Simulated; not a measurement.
**BBrF2: Born-Oppenheimer dynamics**

Aim: follow BBrF2 for 20 steps with a Nosé-Hoover thermostat (500 K) and see how far bonds stretch and how energy moves between motion and potential.

Program: an electronic-structure code, Gaussian basis. Level of theory: PBE/6-31G* with D3(BJ) dispersion. These are calculated values, not measurements.

### 1 The relaxed structure

An earlier PBE0-D4 in a triple-zeta def2 set relaxation fixed the geometry.

SMILES `FB(F)Br`, 4 atoms, charge 0, spin multiplicity 1.

Atoms are counted from 1 here; the program's logs count them from 0.

Bond lengths: F1–B2 1.309 Å, B2–F3 1.309 Å, B2–Br4 1.903 Å. Angles: F1–B2–F3 119.2°, F1–B2–Br4 120.4°, F3–B2–Br4 120.4°.

### 2 Dynamics

Contents of in.yaml:

```yaml
crystal:
  periodic: [false, false, false]
  atoms:
    - {symbol: F, position_ang: [-0.200871, -1.381466, -0.117516]}
    - {symbol: B, position_ang: [-0.114164, -0.078498, -0.027516]}
    - {symbol: F, position_ang: [-1.199664, 0.643720, -0.143426]}
    - {symbol: Br, position_ang: [1.570099, 0.755944, 0.268257]}
basis:
  gaussian: {orbitals: "6-31G*"}
magnetization: {spin_polarized: true, initial_magnetization: 0}
hamiltonian: {xc: {name: PBE}, dispersion: d3bj}
md: {timestep: 2 fs, n_steps: 20, ensemble: nvt_nose_hoover, temperature: 500, initial_velocities: maxwell_boltzmann, seed: 713}
```

Launch:

```sh
dft run in.yaml --threads 4 --pin off --events-out ev --progress --plain --max-ram 10444MiB
```

The program printed, cut to the lines that bear on the results:

```text
Functional definition: PBE
  name "PBE"
  cite "Perdew, Burke & Ernzerhof, Phys. Rev. Lett. 77, 3865 (1996) doi:10.1103/PhysRevLett.77.3865"
  parent pbe
[...]
747 factors; their error is unknown
[...]
mean field -76135.45118318 eV, -2797.9262245194 hartree, gradient 1.5e-5 eV, S^2 0.000000; 0 other end points of the search recorded, 0 dependent functions left out
[...]
reference -76135.45120450 eV, -2797.9262253029 hartree; 29, 29 occupied and 51, 51 virtual orbitals, 747 factors
md step     0: t =     0.00 fs  T =   500.0 K  F+E_penalty+E_count = -76135.50851879 eV  E_kin = 0.129260 eV  conserved = -76135.37925879 eV  (27 SCF iters)
[...]
md step     5: t =    10.00 fs  T =   231.8 K  F+E_penalty+E_count = -76135.43746593 eV  E_kin = 0.059918 eV  conserved = -76135.37759630 eV  (29 SCF iters)
[...]
md step    10: t =    20.00 fs  T =   155.8 K  F+E_penalty+E_count = -76135.41755279 eV  E_kin = 0.040290 eV  conserved = -76135.37775806 eV  (29 SCF iters)
[...]
md step    15: t =    30.00 fs  T =   444.9 K  F+E_penalty+E_count = -76135.49216362 eV  E_kin = 0.115019 eV  conserved = -76135.37929055 eV  (29 SCF iters)
[...]
md step    19: t =    38.00 fs  T =   190.1 K  F+E_penalty+E_count = -76135.42217773 eV  E_kin = 0.049137 eV  conserved = -76135.37716025 eV  (29 SCF iters)
[...]
md step    20: t =    40.00 fs  T =   172.5 K  F+E_penalty+E_count = -76135.41749744 eV  E_kin = 0.044602 eV  conserved = -76135.37732271 eV  (27 SCF iters)
Total energy: -76135.41751871 eV, -2797.9249873732 hartree
Atom 0 at    -0.258618    -1.406717    -0.108228 Å, force     0.693408     0.397489    -0.291610 eV/Å
Atom 1 at    -0.077744    -0.081361    -0.106135 Å, force    -1.944425    -0.254849     0.814325 eV/Å
Atom 2 at    -1.237712     0.620403    -0.131939 Å, force     1.169776    -0.099226    -0.289200 eV/Å
Atom 3 at     1.587949     0.767879     0.273953 Å, force     0.081241    -0.043414    -0.233515 eV/Å
Dipole moment:     0.066049     0.010741    -0.041120 e Å
```

It took 17 s on 4 threads of Arm Neoverse V2, shared host; peak memory 0.27 GiB.

### 3 Frames and traces

Step by step, with energies from the first frame:

| time (fs) | T (K) | potential (meV) | conserved (meV) | B2–Br4 (Å) |
| --- | --- | --- | --- | --- |
| 0.0 | 500 | 0.0 | 0.00 | 1.903 |
| 2.0 | 524 | -6.3 | -0.14 | 1.902 |
| 4.0 | 477 | 6.4 | 0.38 | 1.903 |
| 6.0 | 387 | 30.2 | 1.08 | 1.907 |
| 8.0 | 296 | 54.3 | 1.57 | 1.916 |
| 10.0 | 232 | 71.1 | 1.66 | 1.928 |
| 12.0 | 201 | 78.9 | 1.42 | 1.945 |
| 14.0 | 189 | 81.7 | 1.10 | 1.963 |
| 16.0 | 179 | 84.3 | 0.99 | 1.982 |
| 18.0 | 164 | 88.3 | 1.18 | 1.998 |
| 20.0 | 156 | 91.0 | 1.50 | 2.011 |
| 22.0 | 171 | 87.4 | 1.68 | 2.017 |
| 24.0 | 221 | 74.7 | 1.62 | 2.016 |
| 26.0 | 300 | 54.1 | 1.26 | 2.008 |
| 28.0 | 387 | 31.3 | 0.60 | 1.994 |
| 30.0 | 445 | 16.4 | -0.03 | 1.976 |
| 32.0 | 439 | 18.5 | -0.09 | 1.955 |
| 34.0 | 366 | 38.4 | 0.57 | 1.936 |
| 36.0 | 266 | 65.8 | 1.51 | 1.921 |
| 38.0 | 190 | 86.3 | 2.10 | 1.911 |
| 40.0 | 173 | 91.0 | 1.94 | 1.908 |

Positions (Å) and forces (eV/Å) at 40.0 fs:

```xyz
4

F    -0.259   -1.407   -0.108    0.693    0.397   -0.292
B    -0.078   -0.081   -0.106   -1.944   -0.255    0.814
F    -1.238    0.620   -0.132    1.170   -0.099   -0.289
Br    1.588    0.768    0.274    0.081   -0.043   -0.234
```

### 4 Summary of results

| quantity | value |
| --- | --- |
| length | 20 steps of 2.0 fs |
| temperature, first and last frame | 500, 173 K |
| temperature, second half | mean 283 K, from 156 to 445 K |
| swing of the potential | 97 meV |
| largest change of the conserved energy | 2.10 meV |
| range of B2–Br4 | 1.902 to 2.017 Å |

What this shows: The temperature starts at 500 K and ranges from 156 to 524 K; in so small a system it swings widely. The conserved energy moves by 2.10 meV, 2.2 % of the potential's swing, so the step is short enough for this stretch. B2–Br4 swings most, by 0.11 Å; no bond breaks. A run of 40 fs gives no averages.
